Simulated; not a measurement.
# GaP: a line through an energy map

How does the energy of GaP (P6_3mc, No. 186; 4 atoms in the cell) vary with lattice constant c, at lattice constant a (and b) = 3.833 Å?

Computed with an electronic-structure code (DFT PBEsol, scalar-relativistic, plane waves, PAW, unless a step's input says otherwise).

41 further runs of the same task are left out: 41 set aside as unsound or not needed.

## 1. Starting point

It takes space group P6_3mc (No. 186, hexagonal). The conventional cell has a = 3.833 Å, b = 3.833 Å, c = 6.318 Å, α = 90.00°, β = 90.00°, γ = 120.00°. Ga (site symmetry 3m) has 4 P at 2.35 to 2.36 Å as nearest neighbours. P (site symmetry 3m) has 4 Ga at 2.35 to 2.36 Å as nearest neighbours.

Structure file:

```
Ga P
1.0
     3.83283    0.00000    0.00000
    -1.91641    3.31933    0.00000
     0.00000    0.00000    6.31831
Ga P
2 2
Direct
  0.66667 0.33333 0.50006
  0.33333 0.66667 0.00006
  0.66667 0.33333 0.87394
  0.33333 0.66667 0.37394
```

It goes back to an entry of the Materials Project, which need not be the stable form.

This cell was relaxed beforehand with the same method: volume 20.10 Å³/atom, gap on the mesh 1.29 eV.

## 2. What is varied

The energy is mapped over the lattice constants a and c of the conventional cell.

The axes are (1) lattice constant a (and b): 9 values from 3.718 to 3.948 Å; (2) lattice constant c: 9 values from 5.560 to 7.077 Å.

Nothing else is relaxed (fractional coordinates fixed). Energies count from the relaxed crystal. Points are written as (first, second).

## 3. Point (3.833 Å, 5.560 Å)

The input, input.yaml:

```yaml
crystal:
  lattice:
    - [3.8328272911, 0.0, 0.0]
    - [-1.9164136455, 3.3193258024, 0.0]
    - [0.0, 0.0, 5.5601]
  atoms:
    - { symbol: Ga, position: [0.6666666667, 0.3333333333, 0.5000601198] }
    - { symbol: Ga, position: [0.3333333333, 0.6666666667, 6.01198e-05] }
    - { symbol: P, position: [0.6666666667, 0.3333333333, 0.8739398802] }
    - { symbol: P, position: [0.3333333333, 0.6666666667, 0.3739398802] }
basis:
  ecutwfc: 420
kpoints:
  mp_grid: { grid: [9, 9, 4] }
hamiltonian:
  xc: pbesol
scf:
  occupations: { method: gaussian, width: 0.05 }
output:
  forces: true
  stress: true
  eigenvalues: true
```

Command:

```console
dft run input.yaml --threads 1 --pin off --max-ram 2048MiB --backend cpu --events-out ev --progress --plain --runs-dir out
```

The log of the run, cut to the lines that bear on the results:

```text
Warning: RAYON_NUM_THREADS=1 ignored (pool sized by the plan → 1); use --threads N
[...]
Pseudopotentials: kind: paw
Pseudopotential: Ga, paw, valence charge 13, recommended cutoff 420 eV (normal), Ga.paw
Pseudopotential: P, paw, valence charge 5, recommended cutoff 420 eV (normal), P.paw
Functional definition: PBEsol
[...]
Crystal: 4 atoms, lattice volume = 70.738 Å³
Basis set: ecut = 420 eV, 1399 PW (Γ), exchange–correlation on 54×54×80 points (8 copies of the dense FFT grid, shifted against one another)
Bands: 22, of which v1, the nominal top of the filled ones, is band 18 counted from 1 (17 counted from 0)
Symmetry: 12 space group operations
Space group: P63mc (ITA 186), of the structure as read, at distance tolerance 4.1e-5 Å
k-points: 36 of 324 (time reversal used)
[...]
SCF iter   1: F=—  HF=-8966.907681 eV  |F-HF|=—  |Δ(HF+E_count)|=         —  Δρ=4.57e-3  dr2=1.44e-2  ethr=1.77e-3  ⟨swp⟩=6.4  Hψ=3947  notcnv=0
[...]
SCF iter   7: F=-8966.902721 eV  HF=-8966.902721 eV  |F-HF|=5.93e-9  |Δ(HF+E_count)|=   2.22e-7  Δρ=2.31e-6  dr2=3.58e-9  ethr=2.78e-10  ⟨swp⟩=6.7  Hψ=3558  notcnv=0
[...]
SCF converged after 7 iterations
Free energy (F): -8966.902721 eV
[...]
E sigma→0 (E₀):  -8966.902721 eV
Entropy (-TS):   -0.000000 eV (-0.000 meV/atom)
Fermi energy:    9.022818 eV
[...]
--- Forces (eV/Å), atoms counted from 1 ---
  atom   1  Ga    -0.00000000     0.00000000    -2.73714689
  atom   2  Ga    -0.00000000     0.00000000    -2.73714689
  atom   3  P     -0.00000000     0.00000000     2.73714416
  atom   4  P      0.00000000     0.00000000     2.73714416
[...]
--- Stress (GPa, compression-positive) ---
        3.399497      -0.000000      -0.000000
       -0.000000       3.399497       0.000000
        0.000000       0.000000      47.573720
  P = ⅓ Tr σ = 18.1242 GPa (181.242 kbar)
--- Band table (eV; the first three rows and the last of 36) ---
  k-point 0: bands = ["-6.3479", "-6.2061", "-6.0622", "-6.0622", "-6.0163", "-6.0163", "-5.9678", "-5.9678", "-5.9296", "-5.9296", "-4.8185", "-1.3855", "1.1821", "6.7029", "6.7029", "8.8444", "8.8681", "8.8681", "9.1719", "11.7183", "11.7862", "11.7862"]
[...]
```

Run time: 2.6 s. Hardware: 1 thread of Intel Xeon 6975P-C (Granite Rapids), shared host; peak memory 0.38 GiB.

That is 294 meV/atom from the zero.

## 4. The run at (3.833 Å, 5.939 Å)

Changes to input.yaml since step 3:

```diff
@@ -4,3 +4,3 @@
     - [-1.9164136455, 3.3193258024, 0.0]
-    - [0.0, 0.0, 5.5601]
+    - [0.0, 0.0, 5.9392]
   atoms:
```

Command:

```console
dft run input.yaml --threads 1 --pin off --max-ram 2048MiB --backend cpu --events-out ev --progress --plain --runs-dir out
```

The log of the run, cut to the lines that bear on the results:

```text
[...]
SCF converged after 7 iterations
Free energy (F): -8967.842313 eV
[...]
E sigma→0 (E₀):  -8967.842313 eV
Fermi energy:    8.394400 eV
[...]
--- Forces (eV/Å), atoms counted from 1 ---
  atom   1  Ga    -0.00000000     0.00000000    -0.85855016
  atom   2  Ga    -0.00000000    -0.00000000    -0.85855016
  atom   3  P     -0.00000000     0.00000000     0.85854973
  atom   4  P      0.00000000    -0.00000000     0.85854973
[...]
--- Stress (GPa, compression-positive) ---
        1.427337      -0.000000       0.000000
       -0.000000       1.427337       0.000000
        0.000000       0.000000      17.478730
  P = ⅓ Tr σ = 6.7778 GPa (67.778 kbar)
--- Band table (eV; the first three rows and the last of 36) ---
  k-point 0: bands = ["-6.9533", "-6.8329", "-6.7896", "-6.7896", "-6.7660", "-6.7660", "-6.6999", "-6.6999", "-6.6680", "-6.6680", "-5.1850", "-2.4789", "0.7049", "6.3007", "6.3007", "7.8988", "7.9674", "7.9674", "8.8194", "10.4120", "11.2296", "11.2296"]
[...]
```

Wall time 2.8 s (1 thread of Intel Xeon 6975P-C (Granite Rapids), shared host); peak memory 0.36 GiB.

That is 60 meV/atom from the zero.

## 5. Changing settings: preconditioner kerker

Changes to input.yaml since step 4:

```diff
@@ -18,5 +18,6 @@
   occupations: { method: gaussian, width: 0.05 }
+  mixing: { preconditioner: kerker }
 output:
   forces: true
+  eigenvalues: true
   stress: true
-  eigenvalues: true
```

Command:

```console
dft run input.yaml --threads 1 --pin off --max-ram 2048MiB --backend cpu --events-out ev --progress --plain --runs-dir out
```

The log of the run, cut to the lines that bear on the results:

```text
Warning: RAYON_NUM_THREADS=1 ignored (pool sized by the plan → 1); use --threads N
[...]
Pseudopotentials: kind: paw
Pseudopotential: Ga, paw, valence charge 13, recommended cutoff 420 eV (normal), Ga.paw
Pseudopotential: P, paw, valence charge 5, recommended cutoff 420 eV (normal), P.paw
Functional definition: PBEsol
[...]
Crystal: 4 atoms, lattice volume = 75.561 Å³
Basis set: ecut = 420 eV, 1459 PW (Γ), exchange–correlation on 54×54×80 points (8 copies of the dense FFT grid, shifted against one another)
Bands: 22, of which v1, the nominal top of the filled ones, is band 18 counted from 1 (17 counted from 0)
Symmetry: 12 space group operations
Space group: P63mc (ITA 186), of the structure as read, at distance tolerance 4.2e-5 Å
k-points: 36 of 324 (time reversal used)
[...]
SCF iter   1: F=—  HF=-8967.849769 eV  |F-HF|=—  |Δ(HF+E_count)|=         —  Δρ=4.68e-3  dr2=2.11e-2  ethr=1.77e-3  ⟨swp⟩=6.3  Hψ=3985  notcnv=0
[...]
SCF iter   7: F=-8967.842313 eV  HF=-8967.842313 eV  |F-HF|=5.60e-8  |Δ(HF+E_count)|=   1.53e-6  Δρ=8.60e-6  dr2=7.16e-8  ethr=2.78e-10  ⟨swp⟩=5.5  Hψ=4129  notcnv=0
[...]
SCF converged after 7 iterations
Free energy (F): -8967.842313 eV
[...]
E sigma→0 (E₀):  -8967.842313 eV
Fermi energy:    8.394400 eV
[...]
--- Forces (eV/Å), atoms counted from 1 ---
  atom   1  Ga    -0.00000000     0.00000000    -0.85854984
  atom   2  Ga     0.00000000    -0.00000000    -0.85854984
  atom   3  P     -0.00000000     0.00000000     0.85854378
  atom   4  P      0.00000000    -0.00000000     0.85854378
[...]
--- Stress (GPa, compression-positive) ---
        1.427234      -0.000000       0.000000
        0.000000       1.427234       0.000000
        0.000000       0.000000      17.478733
  P = ⅓ Tr σ = 6.7777 GPa (67.777 kbar)
--- Band table (eV; the first three rows and the last of 36) ---
[... band rows left out ...]
[...]
```

It took 2.9 s on 1 thread of Intel Xeon 6975P-C (Granite Rapids), shared host; peak memory 0.38 GiB.

| run | ending | energy change | pressure (GPa) | gap (eV) | force (eV/Å) | cycles | time |
| --- | --- | --- | --- | --- | --- | --- | --- |
| step 4 | converged | 0 | 6.8 | 0.85 | 0.86 | 7 | 2.8 s |
| variant | converged | 0.0 meV/atom | 6.8 | 0.85 | 0.86 | 7 | 2.9 s |

Energy and cycle count are those of the reference, so the change (mixing) left the result and the number of cycles as they were.

## 6. The run at (3.833 Å, 6.129 Å)

Changes to input.yaml since step 4:

```diff
@@ -4,3 +4,3 @@
     - [-1.9164136455, 3.3193258024, 0.0]
-    - [0.0, 0.0, 5.9392]
+    - [0.0, 0.0, 6.1288]
   atoms:
@@ -22 +22,5 @@
   eigenvalues: true
+  write_density: true
+  write_potential: true
+  elf: true
+  volumetric_format: npy
```

Command:

```console
dft run input.yaml --threads 1 --pin off --max-ram 2048MiB --backend cpu --events-out ev --progress --plain --runs-dir out
```

The log of the run, cut to the lines that bear on the results:

```text
[...]
SCF converged after 7 iterations
Free energy (F): -8968.026959 eV
[...]
E sigma→0 (E₀):  -8968.026959 eV
Fermi energy:    8.105690 eV
[...]
--- Forces (eV/Å), atoms counted from 1 ---
  atom   1  Ga     0.00000000    -0.00000000    -0.33176264
  atom   2  Ga     0.00000000     0.00000000    -0.33176264
  atom   3  P      0.00000000    -0.00000000     0.33176351
  atom   4  P     -0.00000000     0.00000000     0.33176351
[...]
--- Stress (GPa, compression-positive) ---
        0.664907      -0.000000      -0.000000
       -0.000000       0.664907       0.000000
       -0.000000       0.000000       7.511005
  P = ⅓ Tr σ = 2.9469 GPa (29.469 kbar)
--- Band table (eV; the first three rows and the last of 36) ---
  k-point 0: bands = ["-7.2623", "-7.1597", "-7.1409", "-7.1409", "-7.1227", "-7.1227", "-7.0519", "-7.0519", "-7.0256", "-7.0256", "-5.3468", "-2.9614", "0.5086", "6.1070", "6.1070", "7.4434", "7.5626", "7.5626", "8.6472", "9.7236", "10.9853", "10.9853"]
[...]
```

Wall time 3.7 s (1 thread of Intel Xeon 6975P-C (Granite Rapids), shared host); peak memory 0.4 GiB.

Density in a lattice plane of the grid's cell (edges 3.83 and 6.13 Å, at 0.333 of the third edge), which holds Ga and P.

Ten even steps from '0' (0.03 e/Å³) to '9' (37.46 e/Å³):
```
0000000000000000
0000000000000000
0000000000000000
0000000000000000
0000000000000000
0000000000000000
0000000000000000
0000000000000000
0000000001341000
0000000002894000
0000000001341000
0000000000000000
0000000000000000
0000000000000000
0000000000000000
0000000000000000
0000000000000000
0000000000000000
0000000000000000
0000000000000000
```
Columns run along the first of these edges and rows up along the second, over one cell in 16 and 20 even steps from the bottom left corner. Atoms in the plane (fractional): Ga at (0.67, 0.50), P at (0.67, 0.87).

ELF in the same plane.

Ten even steps from ' ' (0.00) to '@' (0.88):
```
##==--::--**%%@@@@##--::++%%@@@@
##++----==**%%@@%%--      **@@@@
##==::::--**%%%%##::      ++%%%%
++--....::==##%%%%**====++##%%##
--..    ..--++##@@@@@@@@@@@@%%**
::        ..--**%%%%@@@@@@%%**==
..        ..::================--
::........::::::::::::..::::::::
--==----==----::::..      ..::--
++********++==--..  ....  ..::--
############++--::        ..--==
##%%########**==--::....::::--++
############**++--::::::::--==**
++********++++==--::::::::::--==
--==++++++==--::..............::
::--====--::....              ..
..::::::::::....            ....
::::::::::::::::------------::::
--::::::::--==**############**++
++--::::--==##%%@@%%%%##%%@@%%##
```
Columns run along the first of these edges and rows up along the second, over one cell in 16 and 20 even steps from the bottom left corner. Atoms in the plane (fractional): Ga at (0.67, 0.50), P at (0.67, 0.87).

Both are smooth fields of the valence electrons: close to the nuclei they are not physical.

Outside the cores ELF peaks at 0.91 on the P–Ga line, 0.9 Å from P; 0.91 in the shell around P, 0.7 Å from P.

Energy on the map's scale: 13 meV/atom.

[end of part 1 of 2]
